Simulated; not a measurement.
# Molecular dynamics of Ba2LaCu3O7

Input file:

```yaml
accuracy: low
crystal:
  lattice:
    - [-3.951153, -4.018361, 0.0]
    - [3.951153, -4.018361, 0.0]
    - [0.0, 0.0, 12.019934]
  atoms:
    - { symbol: Ba, position: [0.5, 0.5, 0.179016] }
    - { symbol: Ba, position: [0.5, 0.5, 0.820984] }
    - { symbol: La, position: [0.5, 0.5, 0.5] }
    - { symbol: Cu, position: [0.0, 0.5, 0.344307] }
    - { symbol: Cu, position: [0.0, 0.5, 0.655693] }
    - { symbol: Cu, position: [0.0, 0.5, 0.0] }
    - { symbol: O, position: [0.0, 0.5, 0.842396] }
    - { symbol: O, position: [0.25, 0.75, 0.0] }
    - { symbol: O, position: [0.25, 0.75, 0.366317] }
    - { symbol: O, position: [0.25, 0.25, 0.630939] }
    - { symbol: O, position: [0.0, 0.5, 0.157604] }
    - { symbol: O, position: [0.25, 0.75, 0.633683] }
    - { symbol: O, position: [0.25, 0.25, 0.369061] }
    - { symbol: Ba, position: [0.0, 0.0, 0.179016] }
    - { symbol: Ba, position: [0.0, 0.0, 0.820984] }
    - { symbol: La, position: [0.0, 0.0, 0.5] }
    - { symbol: Cu, position: [0.5, 0.0, 0.344307] }
    - { symbol: Cu, position: [0.5, 0.0, 0.655693] }
    - { symbol: Cu, position: [0.5, 0.0, 0.0] }
    - { symbol: O, position: [0.5, 0.0, 0.842396] }
    - { symbol: O, position: [0.75, 0.25, 0.0] }
    - { symbol: O, position: [0.75, 0.25, 0.366317] }
    - { symbol: O, position: [0.75, 0.75, 0.630939] }
    - { symbol: O, position: [0.5, 0.0, 0.157604] }
    - { symbol: O, position: [0.75, 0.25, 0.633683] }
    - { symbol: O, position: [0.75, 0.75, 0.369061] }
basis:
  ecutwfc: 420.0
kpoints:
  mp_grid: { grid: [2, 2, 1] }
hamiltonian:
  xc: pbe
scf:
  occupations: { method: fermi_dirac, width: 0.05 }
  lower_state_search: "off"
  max_iter: 92
md:
  timestep: 4
  n_steps: 200
  ensemble: nvt_langevin
  temperature: 700.0
  initial_velocities: maxwell_boltzmann
  seed: 90528
  friction: 0.005
```

Launched with:

```bash
$ dft run input.yaml --threads 2 --pin off --max-ram 5120MiB --backend cpu --events-out ev --progress --plain --runs-dir out
```

It starts from an unrelaxed structure (largest force component 0.32 eV/Å).

Output, in part (step lines):

```
md step     0: t =     0.00 fs  T =   673.1 K  F+E_penalty+E_count = -84005.29881595 eV  E_kin = 2.262050 eV  (14 SCF iters)
md step     1: t =     4.00 fs  T =   643.1 K  F+E_penalty+E_count = -84005.22932611 eV  E_kin = 2.161328 eV  (11 SCF iters)
md step     2: t =     8.00 fs  T =   605.2 K  F+E_penalty+E_count = -84005.03329503 eV  E_kin = 2.033934 eV  (11 SCF iters)
md step     3: t =    12.00 fs  T =   504.4 K  F+E_penalty+E_count = -84004.74495442 eV  E_kin = 1.695251 eV  (11 SCF iters)
md step     4: t =    16.00 fs  T =   403.6 K  F+E_penalty+E_count = -84004.42353951 eV  E_kin = 1.356561 eV  (11 SCF iters)
md step     5: t =    20.00 fs  T =   306.2 K  F+E_penalty+E_count = -84004.16048794 eV  E_kin = 1.028983 eV  (9 SCF iters)
md step     6: t =    24.00 fs  T =   268.3 K  F+E_penalty+E_count = -84004.01682486 eV  E_kin = 0.901757 eV  (9 SCF iters)
md step     7: t =    28.00 fs  T =   251.1 K  F+E_penalty+E_count = -84003.97926572 eV  E_kin = 0.843890 eV  (9 SCF iters)
[... lines left out ...]
md step   200: t =   800.00 fs  T =   636.8 K  F+E_penalty+E_count = -84003.49204155 eV  E_kin = 2.140217 eV  (14 SCF iters)
```

The steps, from the saved trajectory:

| time (fs) | T (K) | potential energy less start (eV) |
| --- | --- | --- |
| 0 | 673 | 0.000 |
| 24 | 268 | 1.282 |
| 48 | 318 | 1.547 |
| 72 | 431 | 1.323 |
| 96 | 460 | 1.240 |
| 120 | 401 | 1.362 |
| 144 | 496 | 1.477 |
| 168 | 550 | 1.620 |
| 192 | 529 | 2.005 |
| 216 | 555 | 2.109 |
| 240 | 660 | 1.751 |
| 264 | 641 | 1.701 |
| 288 | 624 | 2.051 |
| 312 | 593 | 2.160 |
| 336 | 703 | 2.030 |
| 360 | 621 | 2.402 |
| 384 | 871 | 1.304 |
| 408 | 515 | 2.124 |
| 432 | 762 | 1.622 |
| 456 | 612 | 2.123 |
| 480 | 648 | 2.040 |
| 504 | 764 | 2.278 |
| 528 | 703 | 2.381 |
| 552 | 716 | 2.201 |
| 576 | 592 | 2.331 |
| 600 | 905 | 1.605 |
| 624 | 610 | 2.012 |
| 648 | 553 | 2.483 |
| 672 | 578 | 2.542 |
| 696 | 700 | 1.888 |
| 720 | 733 | 1.838 |
| 744 | 662 | 1.802 |
| 768 | 668 | 1.544 |
| 792 | 591 | 1.895 |

All steps were run. A run of 0.8 ps of so small a system gives no equilibrium averages. Limits of this set-up: coarse k mesh, low accuracy level.

Mean squared displacements from the first frame to the last, about the centre of mass: Ba 0.02 Å², La 0.01 Å², Cu 0.04 Å², O 0.04 Å².

Last frame:

```xyz
26
Lattice="-3.9512 -4.0184 0.0000 3.9512 -4.0184 0.0000 0.0000 0.0000 12.0199" Properties=species:S:1:pos:R:3
Ba 0.509 -4.176 1.501
Ba 0.480 -4.128 9.381
La 0.395 -4.247 5.439
Cu 2.266 -2.259 3.540
Cu 2.338 -2.022 7.507
Cu 2.294 -2.227 -0.553
O 2.193 -2.015 9.793
O 2.252 -4.076 -0.625
O 2.422 -4.297 3.909
O 0.415 -2.175 7.382
O 2.365 -2.275 1.427
O 2.411 -3.991 7.037
O 0.271 -2.316 4.023
Ba 0.301 -0.031 1.597
Ba 0.288 -0.118 9.377
La 0.466 -0.133 5.448
Cu -1.731 -2.268 3.396
Cu -1.563 -1.981 7.153
Cu -1.517 -2.242 -0.560
O -1.651 -2.241 9.674
O -1.616 -4.141 -0.463
O -1.726 -4.429 3.941
O 0.424 -6.119 6.921
O -1.645 -2.223 1.314
O -1.585 -3.966 6.897
O 0.274 -6.182 3.837
```

The run took 19 min on 2 threads of Intel(R) Xeon(R) 6975P-C (Granite Rapids), with other jobs on the host, peak memory 1.4 GiB.
